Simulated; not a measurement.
**GeOF (quartet): correlated methods under varied settings**

What do other methods and options give for GeOF (quartet) at this geometry, and how long do they take?

Method: the settings change from run to run; program: unnamed code, Gaussian basis.

25 further runs of the same task are left out: 2 for a known fault of the program, 12 that didn't finish, 11 set aside as unsound or not needed.

### 1 What is computed

The geometry is a PBE0/def2-TZVP stationary point (not a proven minimum) of the parent state, kept for this charge and spin. No spin-orbit coupling is included. The filled d shell of Ge may be among the frozen orbitals whatever the setting's name suggests; the logs give the count.

3 atoms, charge 0, spin multiplicity 4.

Atoms are counted from 1 here; the program's logs count them from 0.

Bond lengths: F1–Ge3 1.740 Å, O2–Ge3 1.672 Å. Angles: F1–Ge3–O2 117.1°.

### 2 BCCD(T) on UHF/STO-3G

Input file in.yaml:

```yaml
crystal:
  periodic: [false, false, false]
  atoms:
    - {symbol: F, position_ang: [0.000000, 0.534894, 1.467658]}
    - {symbol: O, position_ang: [0.000000, 0.667041, -1.440265]}
    - {symbol: Ge, position_ang: [0.000000, -0.286817, -0.066627]}
basis:
  gaussian: {orbitals: STO-3G}
magnetization: {spin_polarized: true, initial_magnetization: 3}
hamiltonian: {pseudopotentials: {relativity: none}}
correlation: {method: bccd_t, electrons: outside_noble_gas}
```

Command:

```console
$ dft run in.yaml --threads 1 --pin off --events-out ev --progress --plain --max-ram 2393MiB
```

What it wrote:

```text
Functional definition: HF
  name "HF"
  cite "Fock, Z. Phys. 61, 126 (1930) doi:10.1007/BF01340294"
  parent pbe
  exchange = exact_x
  correlation = 0
326 factors; integrals over basis functions are off by at most 2.8e-5 eV
mean field evaluation 1: about -60503.1614 eV, gradient 9.6e0 eV
mean field evaluation 2: about -60503.2392 eV, gradient 9.6e0 eV
mean field evaluation 4: about -60504.6701 eV, gradient 1.8e0 eV
mean field evaluation 8: about -60504.7866 eV, gradient 1.1e-1 eV
mean field evaluation 16: about -60504.7862 eV, gradient 2.2e-3 eV
mean field evaluation 32: about -60504.8778 eV, gradient 1.6e-2 eV
mean field evaluation 64: about -60504.7872 eV, gradient 2.2e-3 eV
mean field evaluation 96: about -60504.7872 eV, gradient 1.5e-2 eV
mean field evaluation 128: about -60501.8236 eV, gradient 9.4e-1 eV
mean field evaluation 160: about -60501.9967 eV, gradient 1.6e0 eV
mean field evaluation 192: about -60501.5584 eV, gradient 1.3e-3 eV
mean field evaluation 224: about -60501.8971 eV, gradient 3.6e-3 eV
mean field evaluation 256: about -60501.5531 eV, gradient 7.2e-1 eV
mean field -60504.87777652 eV, -2223.5132466080 hartree, gradient 2.9e-6 eV, S^2 3.766051; 12 other end points of the search recorded, 0 dependent functions left out
determinant -60504.87777652 eV, -2223.5132466080 hartree, with singles and doubles -60506.64327175 eV, -2223.5781273611 hartree
determinant -60504.78616024 eV, -2223.5098797718 hartree, with singles and doubles -60506.52143841 eV, -2223.5736500681 hartree
determinant -60502.02185874 eV, -2223.4082935654 hartree, with singles and doubles -60503.82667525 eV, -2223.4746193488 hartree
determinant -60501.89708961 eV, -2223.4037083843 hartree, with singles and doubles -60503.07443925 eV, -2223.4469751858 hartree
determinant -60501.56537892 eV, -2223.3915182415 hartree, with singles and doubles -60502.69418456 eV, -2223.4330010836 hartree
determinant -60501.55843842 eV, -2223.3912631827 hartree, with singles and doubles -60503.20472872 eV, -2223.4517632353 hartree
determinant -60504.87777652 eV, -2223.5132466080 hartree, with singles and doubles -60506.64637435 eV, -2223.5782413793 hartree
determinant -60504.78616024 eV, -2223.5098797718 hartree, with singles and doubles -60506.52466176 eV, -2223.5737685242 hartree
16 core orbitals not correlated, not the lowest: weight in the atoms' cores, before any rotation towards them, 0.894 or more for the frozen orbitals, at most 0.131 for the correlated occupied ones
reference -60504.87777652 eV, -2223.5132466080 hartree; 10, 7 occupied and 2, 5 virtual orbitals, 326 factors
second order -1.27943964 eV of doubles, -0.00000000 eV of singles
cycle   1  -1.73388615 eV  change    3.5e-2 eV  update   1.6e-2
cycle   2  -1.72363481 eV  change    1.0e-2 eV  update   3.5e-3
cycle   3  -1.71992034 eV  change    3.7e-3 eV  update   1.2e-3
cycle   4  -1.71944320 eV  change    4.8e-4 eV  update   6.3e-4
cycle   5  -1.71895701 eV  change    4.9e-4 eV  update   3.6e-4
cycle   6  -1.71898597 eV  change   -2.9e-5 eV  update   1.9e-4
cycle   7  -1.71898744 eV  change   -1.5e-6 eV  update   9.1e-5
cycle   8  -1.71898707 eV  change    3.7e-7 eV  update   4.9e-5
cycle   9  -1.71898710 eV  change   -2.8e-8 eV  update   2.3e-5
cycle  10  -1.71899163 eV  change   -4.5e-6 eV  update   1.3e-5
perturbative correction -0.16895061 eV, -0.0062088204 hartree
Total energy: -60506.76571876 eV, -2223.5826272057 hartree
```

Run time: 3.3 s. Hardware: 1 thread of Arm Neoverse N1, shared host.

From the report: ⟨S²⟩ of the determinant 3.766 (pure quartet: 3.75); correlation -1.8879 eV; largest double amplitude 0.05.

### 3 CCSDT on UHF/STO-3G

Edit in.yaml of step 2 so:

```diff
@@ -9,3 +9,2 @@
 magnetization: {spin_polarized: true, initial_magnetization: 3}
-hamiltonian: {pseudopotentials: {relativity: none}}
-correlation: {method: bccd_t, electrons: outside_noble_gas}
+correlation: {method: ccsdt, electrons: outside_noble_gas}
```

Launched as before.

What it wrote:

```text
Functional definition: HF
  name "HF"
  cite "Fock, Z. Phys. 61, 126 (1930) doi:10.1007/BF01340294"
  parent pbe
  exchange = exact_x
  correlation = 0
405 factors; integrals over basis functions are off by at most 6.3e-8 eV
mean field evaluation 1: about -60503.1585 eV, gradient 9.6e0 eV
mean field evaluation 2: about -60503.2392 eV, gradient 9.6e0 eV
mean field evaluation 4: about -60504.6699 eV, gradient 1.8e0 eV
mean field evaluation 8: about -60504.7868 eV, gradient 1.1e-1 eV
mean field evaluation 16: about -60504.7943 eV, gradient 1.4e-1 eV
mean field evaluation 32: about -60504.7002 eV, gradient 2.3e-1 eV
mean field evaluation 64: about -60504.7863 eV, gradient 1.4e-5 eV
mean field evaluation 96: about -60504.7797 eV, gradient 3.6e-1 eV
mean field evaluation 128: about -60501.8972 eV, gradient 1.8e-3 eV
mean field evaluation 160: about -60502.0220 eV, gradient 2.4e-3 eV
mean field evaluation 192: about -60500.7305 eV, gradient 5.1e0 eV
mean field evaluation 224: about -60504.8779 eV, gradient 2.6e-4 eV
mean field evaluation 256: about -60501.9367 eV, gradient 1.1e-1 eV
mean field -60504.87787985 eV, -2223.5132504052 hartree, gradient 1.8e-6 eV, S^2 3.766051; 12 other end points of the search recorded, 0 dependent functions left out
determinant -60504.87787985 eV, -2223.5132504052 hartree, with singles and doubles -60506.64337953 eV, -2223.5781313217 hartree
determinant -60504.78626324 eV, -2223.5098835570 hartree, with singles and doubles -60506.52154549 eV, -2223.5736540036 hartree
determinant -60502.02196748 eV, -2223.4082975614 hartree, with singles and doubles -60503.82679841 eV, -2223.4746238747 hartree
determinant -60501.89720620 eV, -2223.4037126691 hartree, with singles and doubles -60503.07454055 eV, -2223.4469789084 hartree
determinant -60501.56549482 eV, -2223.3915225005 hartree, with singles and doubles -60502.69430698 eV, -2223.4330055825 hartree
determinant -60501.55854467 eV, -2223.3912670875 hartree, with singles and doubles -60503.20484024 eV, -2223.4517673338 hartree
determinant -60504.87787985 eV, -2223.5132504052 hartree, with singles and doubles -60506.64648239 eV, -2223.5782453499 hartree
determinant -60504.78626324 eV, -2223.5098835570 hartree, with singles and doubles -60506.52476904 eV, -2223.5737724667 hartree
16 core orbitals not correlated, not the lowest: weight in the atoms' cores, before any rotation towards them, 0.894 or more for the frozen orbitals, at most 0.131 for the correlated occupied ones
reference -60504.87787985 eV, -2223.5132504052 hartree; 10, 7 occupied and 2, 5 virtual orbitals, 405 factors
second order -1.27944329 eV of doubles, -0.00000000 eV of singles
cycle   1  -1.48599211 eV  change   -2.1e-1 eV  update   9.1e-2
cycle   2  -1.71362577 eV  change   -2.3e-1 eV  update   4.7e-2
cycle   3  -1.88620496 eV  change   -1.7e-1 eV  update   3.3e-2
cycle   4  -1.91163645 eV  change   -2.5e-2 eV  update   1.4e-2
cycle   5  -1.93024349 eV  change   -1.9e-2 eV  update   9.9e-3
cycle   6  -1.93479865 eV  change   -4.6e-3 eV  update   5.6e-3
cycle   7  -1.93715201 eV  change   -2.4e-3 eV  update   3.9e-3
cycle   8  -1.93670566 eV  change    4.5e-4 eV  update   2.2e-3
cycle   9  -1.93825878 eV  change   -1.6e-3 eV  update   1.4e-3
cycle  10  -1.94034329 eV  change   -2.1e-3 eV  update   8.5e-4
cycle  11  -1.94018188 eV  change    1.6e-4 eV  update   5.2e-4
cycle  12  -1.94030329 eV  change   -1.2e-4 eV  update   3.3e-4
cycle  13  -1.93994665 eV  change    3.6e-4 eV  update   2.0e-4
cycle  14  -1.93979567 eV  change    1.5e-4 eV  update   1.3e-4
cycle  15  -1.93978515 eV  change    1.1e-5 eV  update   9.0e-5
cycle  16  -1.93992560 eV  change   -1.4e-4 eV  update   6.5e-5
cycle  17  -1.93995363 eV  change   -2.8e-5 eV  update   3.5e-5
cycle  18  -1.93994847 eV  change    5.2e-6 eV  update   2.1e-5
cycle  19  -1.93992409 eV  change    2.4e-5 eV  update   1.2e-5
cycle  20  -1.93991157 eV  change    1.3e-5 eV  update   6.9e-6
cycle  21  -1.93990754 eV  change    4.0e-6 eV  update   5.0e-6
cycle  22  -1.93991003 eV  change   -2.5e-6 eV  update   3.0e-6
cycle  23  -1.93991322 eV  change   -3.2e-6 eV  update   1.8e-6
cycle  24  -1.93991475 eV  change   -1.5e-6 eV  update   1.1e-6
Total energy: -60506.81779460 eV, -2223.5845409574 hartree
```

Run time: 4 s. Hardware: 1 thread of Arm Neoverse N1, shared host.

From the report: ⟨S²⟩ of the determinant 3.766 (pure quartet: 3.75); correlation -1.9399 eV; T1 0.026; largest double amplitude 0.06.

### 4 CCSD on ROHF/6-31G

Input file in.yaml:

```yaml
crystal:
  periodic: [false, false, false]
  atoms:
    - {symbol: F, position_ang: [0.000000, 0.534894, 1.467658]}
    - {symbol: O, position_ang: [0.000000, 0.667041, -1.440265]}
    - {symbol: Ge, position_ang: [0.000000, -0.286817, -0.066627]}
basis:
  gaussian: {orbitals: 6-31G, fitting: {mean_field: def2-universal-jkfit}}
magnetization: {spin_polarized: false, initial_magnetization: 3}
correlation: {method: ccsd, electrons: outside_noble_gas}
```

Launched as before.

What it wrote:

```text
Functional definition: HF
  name "HF"
  cite "Fock, Z. Phys. 61, 126 (1930) doi:10.1007/BF01340294"
  parent pbe
  exchange = exact_x
  correlation = 0
420 factors; integrals over basis functions are off by at most 2.9e-3 eV
mean field evaluation 1: about -61201.0756 eV, gradient 2.5e1 eV
mean field evaluation 2: about -61202.2831 eV, gradient 2.0e1 eV
mean field evaluation 4: about -61203.0478 eV, gradient 9.3e-1 eV
mean field evaluation 8: about -61203.0570 eV, gradient 2.7e-6 eV
mean field evaluation 16: about -61203.1911 eV, gradient 4.7e-6 eV
mean field evaluation 32: about -61203.0570 eV, gradient 7.7e-6 eV
mean field evaluation 64: about -61203.0109 eV, gradient 1.8e0 eV
mean field evaluation 96: about -61198.5665 eV, gradient 1.2e0 eV
mean field evaluation 128: about -61199.7382 eV, gradient 6.0e-1 eV
mean field evaluation 160: about -61199.7395 eV, gradient 1.4e-2 eV
mean field evaluation 192: about -61195.5350 eV, gradient 2.9e1 eV
mean field evaluation 224: about -61198.8786 eV, gradient 6.6e-3 eV
mean field evaluation 256: about -61198.1888 eV, gradient 5.4e0 eV
mean field evaluation 288: about -61199.7395 eV, gradient 4.5e-4 eV
mean field -61203.19108640 eV, -2249.1757874123 hartree, gradient 4.3e-6 eV, S^2 3.750000; 11 other end points of the search recorded, 0 dependent functions left out
mean field evaluation 320: about -61196.5297 eV, gradient 1.0e1 eV
determinant -61203.19108640 eV, -2249.1757874123 hartree, with singles and doubles -61210.02175946 eV, -2249.4268100172 hartree
determinant -61203.05700966 eV, -2249.1708601832 hartree, with singles and doubles -61209.87841840 eV, -2249.4215423305 hartree
determinant -61200.93521561 eV, -2249.0928856897 hartree, with singles and doubles -61207.81909455 eV, -2249.3458635746 hartree
determinant -61199.73947119 eV, -2249.0489428928 hartree, with singles and doubles -61206.02827281 eV, -2249.2800520897 hartree
determinant -61203.19108640 eV, -2249.1757874123 hartree, with singles and doubles -61210.05528565 eV, -2249.4280420820 hartree
determinant -61203.05700966 eV, -2249.1708601832 hartree, with singles and doubles -61209.90151349 eV, -2249.4223910593 hartree
16 core orbitals not correlated: weight in the atoms' cores, before any rotation towards them, 0.952 or more for the frozen orbitals, at most 0.059 for the correlated occupied ones
reference -61203.19108640 eV, -2249.1757874123 hartree; 10, 7 occupied and 21, 24 virtual orbitals, 420 factors
second order -6.56819914 eV of doubles, -0.05032626 eV of singles
cycle   1  -6.86420061 eV  change   -1.4e-6 eV  update   3.9e-6
Total energy: -61210.05528701 eV, -2249.4280421320 hartree
```

It took 17 s on 1 thread of Arm Neoverse N1, shared host.

From the report: correlation -6.8642 eV; T1 0.024; largest double amplitude 0.04.

### 5 CCSD on ROHF/STO-3G

Edit in.yaml of step 4 so:

```diff
@@ -7,4 +7,5 @@
 basis:
-  gaussian: {orbitals: 6-31G, fitting: {mean_field: def2-universal-jkfit}}
+  gaussian: {orbitals: STO-3G}
 magnetization: {spin_polarized: false, initial_magnetization: 3}
-correlation: {method: ccsd, electrons: outside_noble_gas}
+correlation: {method: ccsd, electrons: all}
+accuracy: high
```

The command is unchanged.

What it wrote:

```text
Functional definition: HF
  name "HF"
  cite "Fock, Z. Phys. 61, 126 (1930) doi:10.1007/BF01340294"
  parent pbe
  exchange = exact_x
  correlation = 0
425 factors; integrals over basis functions are off by at most 5.4e-9 eV
mean field evaluation 1: about -60502.8705 eV, gradient 1.5e1 eV
mean field evaluation 2: about -60502.9706 eV, gradient 1.5e1 eV
mean field evaluation 4: about -60504.6474 eV, gradient 2.2e0 eV
mean field evaluation 8: about -60504.7178 eV, gradient 4.4e-2 eV
mean field evaluation 16: about -60504.7212 eV, gradient 1.1e-1 eV
mean field evaluation 32: about -60504.7781 eV, gradient 2.3e-8 eV
mean field evaluation 64: about -60504.7158 eV, gradient 1.6e-2 eV
mean field evaluation 96: about -60504.7158 eV, gradient 1.2e-8 eV
mean field evaluation 128: about -60504.6440 eV, gradient 1.1e0 eV
mean field evaluation 160: about -60496.3990 eV, gradient 9.2e0 eV
mean field evaluation 192: about -60501.5247 eV, gradient 3.0e-1 eV
mean field evaluation 224: about -60501.4918 eV, gradient 1.0e0 eV
mean field evaluation 256: about -60500.5294 eV, gradient 1.2e0 eV
mean field evaluation 288: about -60504.5271 eV, gradient 5.7e0 eV
mean field -60504.77813271 eV, -2223.5095847655 hartree, gradient 1.9e-8 eV, S^2 3.750000; 11 other end points of the search recorded, 0 dependent functions left out
mean field evaluation 320: about -60504.8321 eV, gradient 3.7e-1 eV
determinant -60504.77813271 eV, -2223.5095847655 hartree, with singles and doubles -60506.73730984 eV, -2223.5815831970 hartree
determinant -60504.71576699 eV, -2223.5072928675 hartree, with singles and doubles -60506.62460837 eV, -2223.5774414945 hartree
determinant -60501.52023690 eV, -2223.3898593026 hartree, with singles and doubles -60503.33891259 eV, -2223.4566944015 hartree
determinant -60501.50149744 eV, -2223.3891706402 hartree, with singles and doubles -60502.77525193 eV, -2223.4359802545 hartree
determinant -60504.77813271 eV, -2223.5095847655 hartree, with singles and doubles -60506.74102429 eV, -2223.5817197005 hartree
determinant -60504.71576699 eV, -2223.5072928675 hartree, with singles and doubles -60506.62998907 eV, -2223.5776392315 hartree
reference -60504.77813271 eV, -2223.5095847655 hartree; 26, 23 occupied and 2, 5 virtual orbitals, 425 factors
second order -1.41016914 eV of doubles, -0.04461025 eV of singles
cycle   1  -1.96289292 eV  change   -1.3e-6 eV  update   2.6e-6
cycle   2  -1.96289225 eV  change    6.7e-7 eV  update   1.9e-6
cycle   3  -1.96289244 eV  change   -1.9e-7 eV  update   1.2e-6
cycle   4  -1.96289171 eV  change    7.3e-7 eV  update   4.8e-7
cycle   5  -1.96289157 eV  change    1.4e-7 eV  update   2.0e-7
cycle   6  -1.96289155 eV  change    2.3e-8 eV  update   9.8e-8
cycle   7  -1.96289160 eV  change   -5.4e-8 eV  update   4.2e-8
cycle   8  -1.96289162 eV  change   -2.1e-8 eV  update   2.8e-8
cycle   9  -1.96289147 eV  change    1.6e-7 eV  update   6.7e-8
cycle  10  -1.96289144 eV  change    3.1e-8 eV  update   3.5e-8
cycle  11  -1.96289141 eV  change    3.0e-8 eV  update   1.9e-8
cycle  12  -1.96289140 eV  change    5.4e-9 eV  update   9.6e-9
cycle  13  -1.96289140 eV  change   6.8e-10 eV  update   4.3e-9
Total energy: -60506.74102411 eV, -2223.5817196939 hartree
```

Wall time 9.5 s (1 thread of Arm Neoverse N1, shared host).

From the report: correlation -1.9629 eV; T1 0.018; largest double amplitude 0.05.

### 6 CCSD/cc-pVDZ

Edit in.yaml of step 5 so:

```diff
@@ -7,5 +7,7 @@
 basis:
-  gaussian: {orbitals: STO-3G}
+  gaussian: {orbitals: cc-pVDZ, point_charges: [{charge: 1.00, position_ang: [4.457, -0.146, -0.184]}]}
 magnetization: {spin_polarized: false, initial_magnetization: 3}
-correlation: {method: ccsd, electrons: all}
+hamiltonian: {xc: {name: r2SCAN}}
+correlation: {method: ccsd, electrons: outside_noble_gas}
 accuracy: high
+scf: {lower_state_search: off}
```

The command is unchanged.

What it wrote:

```text
Functional definition: r2SCAN
  name "r2SCAN"
  cite "Furness, Kaplan, Ning, Perdew & Sun, J. Phys. Chem. Lett. 11, 8208 (2020) doi:10.1021/acs.jpclett.0c02405"
  cite "Furness, Kaplan, Ning, Perdew & Sun, J. Phys. Chem. Lett. 11, 9248 (2020) doi:10.1021/acs.jpclett.0c03077"
  parent r2scan
  parameter k0 = 0.174
  parameter k1 = 0.065
  parameter a1 = 4.9479
  exchange = r2scan_x(k0 = k0, k1 = k1, a1 = a1)
  correlation = r2scan_c
these checks for a lower state are left out or cut short: stability, starts, cluster_reference, orbital_swaps, neighbouring_geometries, increment
1073 factors; integrals over basis functions are off by at most 4.4e-9 eV
mean field evaluation 1: about -61272.2076 eV, gradient 3.3e1 eV
mean field evaluation 2: about -61272.2087 eV, gradient 3.3e1 eV
mean field evaluation 4: about -61273.5908 eV, gradient 1.7e1 eV
mean field evaluation 8: about -61274.2953 eV, gradient 3.4e0 eV
mean field evaluation 16: about -61274.4140 eV, gradient 1.2e-1 eV
mean field evaluation 32: about -61274.4153 eV, gradient 2.4e-8 eV
mean field -61274.41527151 eV, -2251.7932279375 hartree, gradient 4.0e-8 eV, S^2 3.750000; 0 other end points of the search recorded, 0 dependent functions left out
16 core orbitals not correlated: weight in the atoms' cores, before any rotation towards them, 0.951 or more for the frozen orbitals, at most 0.065 for the correlated occupied ones
reference -61211.76059328 eV, -2249.4907109814 hartree; 10, 7 occupied and 29, 32 virtual orbitals, 1073 factors
second order -11.27041794 eV of doubles, -0.74749638 eV of singles
cycle   1  -11.21040798 eV  change    7.8e-1 eV  update   1.3e-1
cycle   2  -11.63843548 eV  change   -4.3e-1 eV  update   7.8e-2
cycle   3  -11.73481189 eV  change   -9.6e-2 eV  update   1.2e-2
cycle   4  -11.75862715 eV  change   -2.4e-2 eV  update   8.3e-3
cycle   5  -11.76034554 eV  change   -1.7e-3 eV  update   4.2e-3
cycle   6  -11.76293727 eV  change   -2.6e-3 eV  update   2.3e-3
cycle   7  -11.76400337 eV  change   -1.1e-3 eV  update   9.9e-4
cycle   8  -11.76443370 eV  change   -4.3e-4 eV  update   6.2e-4
cycle   9  -11.76452603 eV  change   -9.2e-5 eV  update   4.4e-4
cycle  10  -11.76457353 eV  change   -4.8e-5 eV  update   3.8e-4
cycle  11  -11.76449848 eV  change    7.5e-5 eV  update   3.5e-4
cycle  12  -11.76453110 eV  change   -3.3e-5 eV  update   3.4e-4
cycle  13  -11.76459306 eV  change   -6.2e-5 eV  update   3.2e-4
cycle  14  -11.76458387 eV  change    9.2e-6 eV  update   3.2e-4
cycle  15  -11.76460231 eV  change   -1.8e-5 eV  update   3.2e-4
cycle  16  -11.76465742 eV  change   -5.5e-5 eV  update   3.1e-4
cycle  17  -11.76501351 eV  change   -3.6e-4 eV  update   2.8e-4
cycle  18  -11.76539935 eV  change   -3.9e-4 eV  update   2.3e-4
cycle  19  -11.76536727 eV  change    3.2e-5 eV  update   9.8e-5
cycle  20  -11.76532717 eV  change    4.0e-5 eV  update   5.1e-5
cycle  21  -11.76534275 eV  change   -1.6e-5 eV  update   2.6e-5
cycle  22  -11.76538540 eV  change   -4.3e-5 eV  update   1.4e-5
cycle  23  -11.76538110 eV  change    4.3e-6 eV  update   8.2e-6
cycle  24  -11.76538150 eV  change   -4.1e-7 eV  update   5.1e-6
cycle  25  -11.76537799 eV  change    3.5e-6 eV  update   2.6e-6
cycle  26  -11.76537950 eV  change   -1.5e-6 eV  update   1.5e-6
cycle  27  -11.76537951 eV  change   -1.3e-9 eV  update   8.1e-7
cycle  28  -11.76537953 eV  change   -2.7e-8 eV  update   5.0e-7
cycle  29  -11.76537927 eV  change    2.6e-7 eV  update   3.0e-7
cycle  30  -11.76537922 eV  change    5.0e-8 eV  update   2.0e-7
cycle  31  -11.76537920 eV  change    2.5e-8 eV  update   1.7e-7
cycle  32  -11.76537919 eV  change    5.3e-9 eV  update   1.5e-7
cycle  33  -11.76537931 eV  change   -1.1e-7 eV  update   1.2e-7
cycle  34  -11.76537934 eV  change   -3.4e-8 eV  update   9.3e-8
cycle  35  -11.76537951 eV  change   -1.7e-7 eV  update   6.4e-8
cycle  36  -11.76537952 eV  change   -9.4e-9 eV  update   3.3e-8
cycle  37  -11.76537955 eV  change   -2.3e-8 eV  update   1.9e-8
cycle  38  -11.76537955 eV  change   -3.3e-9 eV  update   1.1e-8
cycle  39  -11.76537955 eV  change    3.9e-9 eV  update   7.0e-9
cycle  40  -11.76537955 eV  change   -1.2e-9 eV  update   4.1e-9
cycle  41  -11.76537955 eV  change    1.7e-9 eV  update   2.5e-9
cycle  42  -11.76537955 eV  change  -2.0e-10 eV  update   1.5e-9
Total energy: -61223.52597282 eV, -2249.9230807048 hartree
Checks for a lower state left out: stability, starts, cluster_reference, orbital_swaps, neighbouring_geometries, increment
```

Wall time 34 s (1 thread of Arm Neoverse N1, shared host).

From the report: correlation -11.7654 eV; T1 0.028; largest double amplitude 0.03. The orbitals are Kohn-Sham ones, so correlation energy and T1 don't compare with those on Hartree-Fock orbitals.

[end of part 1 of 2]
